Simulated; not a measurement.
# VH2 (Fm-3m): frozen displacement of one atom

Aim: a frozen displacement of one atom, for VH2 (Fm-3m), run from a script.

All numbers are computed with the Python package of the program. Level of theory: DFT r2SCAN, plane waves, PAW.

### 1 The system

It takes space group Fm-3m (No. 225, cubic). The conventional cell has a = 4.271 Å, b = 4.271 Å, c = 4.271 Å, α = 90.00°, β = 90.00°, γ = 90.00°. V (site symmetry m-3m) has 8 H at 1.85 Å as nearest neighbours. H (site symmetry -43m) has 4 V at 1.85 Å as nearest neighbours.

vh2.xyz, read by the script:

```xyz
3
Lattice="0.0 2.1355 2.1355 2.1355 0.0 2.1355 2.1355 2.1355 0.0" Properties=species:S:1:pos:R:3:initial_magmoms:R:1 pbc="T T T"
V     0.00000000    0.00000000    0.00000000  2.00
H     1.06775000    1.06775000    1.06775000  0.00
H     3.20325000    3.20325000    3.20325000  0.00
```

### 2 The script

File vh2_push.py:

```python
'''Energy and force of VH2 as one atom is pushed off its site.'''

import warnings

import dft as az
import numpy as np

warnings.simplefilter('ignore', az.DeckWarning)

system = az.Crystal.from_extxyz('vh2.xyz')

inverse = np.linalg.inv(np.array(system.lattice.vectors))
home = np.array(system.sites[1].position)
values = np.linspace(-0.02, 0.02, 5)
energies, pulls = [], []
for shift in values:
    moved = system.move(1, to=home + shift * inverse[2])
    setup = (
        moved.calculation()
        .functional('r2scan')
        .basis(500)
        .kpoints(length=22)
        .occupations('fermi_dirac', width=0.1)
        .spin(az.SpinTreatment.COLLINEAR)
        .forces()
    )
    rep = setup.run().report
    energies.append(rep['free_energy_ev'])
    pulls.append(rep['forces_ev_ang'][1][2])

# the force is minus the slope of the free energy
print('shift (A)   dE (eV)   force along z (eV/A)')
for shift, e, f in zip(values, energies, pulls):
    print(f'{shift:8.3f} {e - energies[2]:10.5f} {f:12.4f}')
print(f'stiffness from energies {2 * np.polyfit(values, energies, 2)[0]:.3f}, from forces {-np.polyfit(values, pulls, 1)[0]:.3f} eV/A^2')
```

### 3 The calls as engine input

The engine receives this input (first run):

```yaml
crystal:
  lattice:
    - [0.0, 2.1355, 2.1355]
    - [2.1355, 0.0, 2.1355]
    - [2.1355, 2.1355, 0.0]
  atoms:
    - { symbol: V, position: [0.0, 0.0, 0.0], spin: 2.0 }
    - { symbol: H, position: [0.2453172559119644, 0.2453172559119644, 0.2546827440880356], spin: 0.0 }
    - { symbol: H, position: [0.75, 0.75, 0.75], spin: 0.0 }
basis:
  ecutwfc: 500.0
kpoints:
  mp_grid:
    grid: [9, 9, 9]
hamiltonian:
  xc: r2scan
magnetization:
  spin_polarized: true
scf:
  occupations:
    method: fermi_dirac
    width: 0.1
output:
  forces: true
```

### 4 Launch

Launch:

```sh
$ python vh2_push.py
```

Standard output:

```text
shift (A)   dE (eV)   force along z (eV/A)
  -0.020    0.00109       0.1093
  -0.010    0.00027       0.0546
   0.000    0.00000      -0.0000
   0.010    0.00027      -0.0546
   0.020    0.00109      -0.1093
stiffness from energies 5.464, from forces 5.463 eV/A^2
```

It took 4.1 min on 1 thread of Arm Neoverse V2, shared host; peak memory 0.61 GiB.

### 5 What changed from run to run

The engine's inputs for some of the other runs:

Run 2, against run 1:

```diff
@@ -8 +8 @@
-    - { symbol: H, position: [0.2453172559119644, 0.2453172559119644, 0.2546827440880356], spin: 0.0 }
+    - { symbol: H, position: [0.2476586279559822, 0.2476586279559822, 0.2523413720440178], spin: 0.0 }
```

Run 4, against run 1:

```diff
@@ -8 +8 @@
-    - { symbol: H, position: [0.2453172559119644, 0.2453172559119644, 0.2546827440880356], spin: 0.0 }
+    - { symbol: H, position: [0.2523413720440178, 0.2523413720440178, 0.2476586279559822], spin: 0.0 }
```

Run 5, against run 1:

```diff
@@ -8 +8 @@
-    - { symbol: H, position: [0.2453172559119644, 0.2453172559119644, 0.2546827440880356], spin: 0.0 }
+    - { symbol: H, position: [0.2546827440880356, 0.2546827440880356, 0.2453172559119644], spin: 0.0 }
```

Lines on the test bed's own set-up are left out of the output.

### 6 The engine's runs

One row for each of the 5 runs:

| run | shift of atom 2 from run 1 (Å) | energy from run 3 (meV/atom) | moment (μB/cell) | SCF cycles | CPU time (s) |
| --- | --- | --- | --- | --- | --- |
| 1 | 0.000 | 0.36 | 1.13 | 23 | 58 |
| 2 | 0.010 | 0.09 | 1.13 | 24 | 60 |
| 3 | 0.020 | 0.00 | 1.14 | 24 | 13 |
| 4 | 0.030 | 0.09 | 1.13 | 23 | 58 |
| 5 | 0.040 | 0.36 | 1.13 | 23 | 58 |

Energies are free energies F = E - TS of the smeared occupations. 

### 7 Outcome

| quantity | value |
| --- | --- |
| runs compared | 5 |
| range of energy | 0.36 meV/atom |
| lowest point, shift of atom 2 from run 1 (Å) | 0.020 |

The curvature of the energy gives 5.464 eV/Å² and the slope of the force 5.463 eV/Å², a positive curvature. Caveats:
- The mesh is modest for a metal, so energies can be off by several to tens of meV an atom and pressures by half a GPa or more; differences at equal mesh fare better.
- In a metal a curvature from energy changes of a few meV or less hangs on mesh and smearing, in size and even in sign.
- r2SCAN tends to overestimate the moments of itinerant magnets.
- All periodic images of the atom move with it, so the curvature is one diagonal element of the zone-centre force constants and no normal mode; a positive value doesn't exclude soft modes in which several atoms move.
